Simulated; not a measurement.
# SiAsH (singlet): trial inputs and their diagnosis at a displaced geometry (v1)

3 inputs are run for SiAsH (singlet) as typed; the log has to tell whether the result can be used and what must change.

The runs use an electronic-structure code, Gaussian basis; the settings change from run to run.

10 further runs of the same task are left out: 2 that didn't finish, 8 set aside as unsound or not needed. Runs told in other sessions of the task aren't counted.

## Step 1: The geometry

The geometry is a PBE0/def2-TZVP stationary point (not a proven minimum) with its atoms shifted at random (size 0.040 Å). No spin-orbit coupling is included. The filled d shell of As may be among the frozen orbitals whatever the setting's name suggests.

3 atoms, charge 0, spin multiplicity 1.

Atoms are counted from 1 here; the program's logs count them from 0.

Bond lengths: Si1–As2 2.053 Å, Si1–H3 1.433 Å. Angles: As2–Si1–H3 177.7°.

## Step 2: Input 1

Input file in.yaml:

```yaml
crystal:
  periodic: [false, false, false]
  atoms:
    - {symbol: Si, position_ang: [-0.015433, -0.009008, 0.207306]}
    - {symbol: As, position_ang: [-0.016266, -0.025151, -1.845747]}
    - {symbol: H, position_ang: [0.031698, 0.034159, 1.638440]}
basis:
  gaussian: {orbitals: cc-pVTZ}
correlation: {active_space: {ras: {orbitals: [5, 0, 67], electrons: 10, max_holes: 2, max_particles: 2}, fixed_orbitals: true}}
output: {forces: true}
```

Command:

```bash
> dft run in.yaml --threads 1 --pin off --events-out ev --progress --plain --max-ram 2393MiB
```

The program printed:

```text
Functional definition: HF
  name "HF"
  cite "Fock, Z. Phys. 61, 126 (1930) doi:10.1007/BF01340294"
  parent pbe
  exchange = exact_x
  correlation = 0
569 factors; integrals over basis functions are off by at most 1.3e-3 eV
mean field evaluation 1: about -68672.2481 eV, gradient 1.4e1 eV
mean field evaluation 2: about -68672.3832 eV, gradient 1.4e1 eV
mean field evaluation 4: about -68673.3346 eV, gradient 2.1e0 eV
mean field evaluation 8: about -68673.3635 eV, gradient 1.8e-1 eV
mean field evaluation 16: about -68673.3639 eV, gradient 3.7e-6 eV
mean field -68673.36394915 eV, -2523.6995766533 hartree, gradient 3.7e-6 eV, S^2 0.000000; 0 other end points of the search recorded, 0 dependent functions left out
reference -68673.36394915 eV, -2523.6995766533 hartree; 24, 24 occupied and 67, 67 virtual orbitals, 569 factors
Error: with vectors over 80980 determinants and the model space of their search the run needs 2.68 GiB of the host's memory, and 2.33 GiB are given
refused for memory
```

Run time: 1.6 s. Hardware: 1 thread of Arm Neoverse V1, shared host.

**Diagnosis.** The program refused it for memory. The method needs more than --max-ram allows. Cure: a smaller space or basis, or more memory.

## Step 3: Input 2

Input file in.yaml:

```yaml
crystal:
  periodic: [false, false, false]
  atoms:
    - {symbol: Si, position_ang: [-0.015433, -0.009008, 0.207306]}
    - {symbol: As, position_ang: [-0.016266, -0.025151, -1.845747]}
    - {symbol: H, position_ang: [0.031698, 0.034159, 1.638440]}
basis:
  gaussian: {orbitals: cc-pVTZ}
hamiltonian: {xc: pbe0}
correlation: {method: fic_mrcisd_q, electrons: outside_noble_gas, active_space: {window: {electrons: 2, orbitals: 2}}}
scf: {lower_state_search: off}
```

The command is unchanged.

The program printed:

```text
Error: invalid value for `correlation.active_space`: it starts from restricted Hartree–Fock orbitals; set hamiltonian.xc: hf without magnetization.spin_polarized
```

Run time: 0.03 s. Hardware: 1 thread of Arm Neoverse V1, shared host.

Diagnosis: The run was refused. An active space is asked on a functional's orbitals. Cure: start from Hartree-Fock.

## Step 4: Input 3

Input file in.yaml:

```yaml
crystal:
  periodic: [false, false, false]
  atoms:
    - {symbol: Si, position_ang: [-0.015433, -0.009008, 0.207306]}
    - {symbol: As, position_ang: [-0.016266, -0.025151, -1.845747]}
    - {symbol: H, position_ang: [0.031698, 0.034159, 1.638440]}
basis:
  gaussian: {orbitals: 6-31G}
magnetization: {spin_polarized: false, initial_magnetization: 8}
hamiltonian: {xc: {name: B3LYP}}
correlation: {method: bccd, electrons: outside_noble_gas}
accuracy: high
scf: {lower_state_search: off}
```

The command is unchanged.

The program printed, shortened:

```text
Functional definition: B3LYP
  name "B3LYP"
  cite "Stephens, Devlin, Chabalowski & Frisch, J. Phys. Chem. 98, 11623 (1994) doi:10.1021/j100096a001"
  cite "Becke, Phys. Rev. A 38, 3098 (1988) doi:10.1103/PhysRevA.38.3098"
  cite "Lee, Yang & Parr, Phys. Rev. B 37, 785 (1988) doi:10.1103/PhysRevB.37.785"
  cite "Vosko, Wilk & Nusair, Can. J. Phys. 58, 1200 (1980) doi:10.1139/p80-159"
[...]
725 factors; integrals over basis functions are off by at most 4.3e-9 eV
[...]
mean field -68701.50515035 eV, -2524.7337467225 hartree, gradient 9.5e-8 eV, S^2 20.000000; 0 other end points of the search recorded, 0 dependent functions left out
19 core orbitals not correlated: weight in the atoms' cores, before any rotation towards them, 0.999 or more for the frozen orbitals, at most 0.000 for the correlated occupied ones
reference -68642.74792205 eV, -2522.5744584096 hartree; 9, 1 occupied and 16, 24 virtual orbitals, 725 factors
second order -0.76063412 eV of doubles, -0.12753230 eV of singles
cycle   1  -1.06140903 eV  change   -1.7e-1 eV  update   3.6e-2
[...]
cycle  24  -1.11988755 eV  change  -3.4e-10 eV  update  9.2e-10
Total energy: -68643.86780960 eV, -2522.6156135180 hartree
Checks for a lower state left out: stability, starts, cluster_reference, orbital_swaps, neighbouring_geometries, increment
```

Run time: 4.4 s. Hardware: 1 thread of Arm Neoverse V1, shared host.

**Diagnosis.** The run converged, which proves nothing about the input. Far too many unpaired electrons are asked for. Its energy belongs to the state of multiplicity 9, not to the singlet that was meant. Cure: set initial_magnetization to that of the wanted state.

## Step 5: How the runs ended

| input | level | ended | cause | time |
| --- | --- | --- | --- | --- |
| 1 | CISD/cc-pVTZ | out of memory | the method needs more than --max-ram allows | 1.6 s |
| 2 | MRCISD+Q(2,2)/cc-pVTZ | refused | an active space is asked on a functional's orbitals | 0.03 s |
| 3 | BCCD/6-31G | converged | far too many unpaired electrons are asked for | 4.4 s |

1 out of memory, 1 refused, 1 converged. The input that converges on a wrong geometry or spin is the dangerous one: no error points at it, so geometry and ⟨S²⟩ have to be checked.
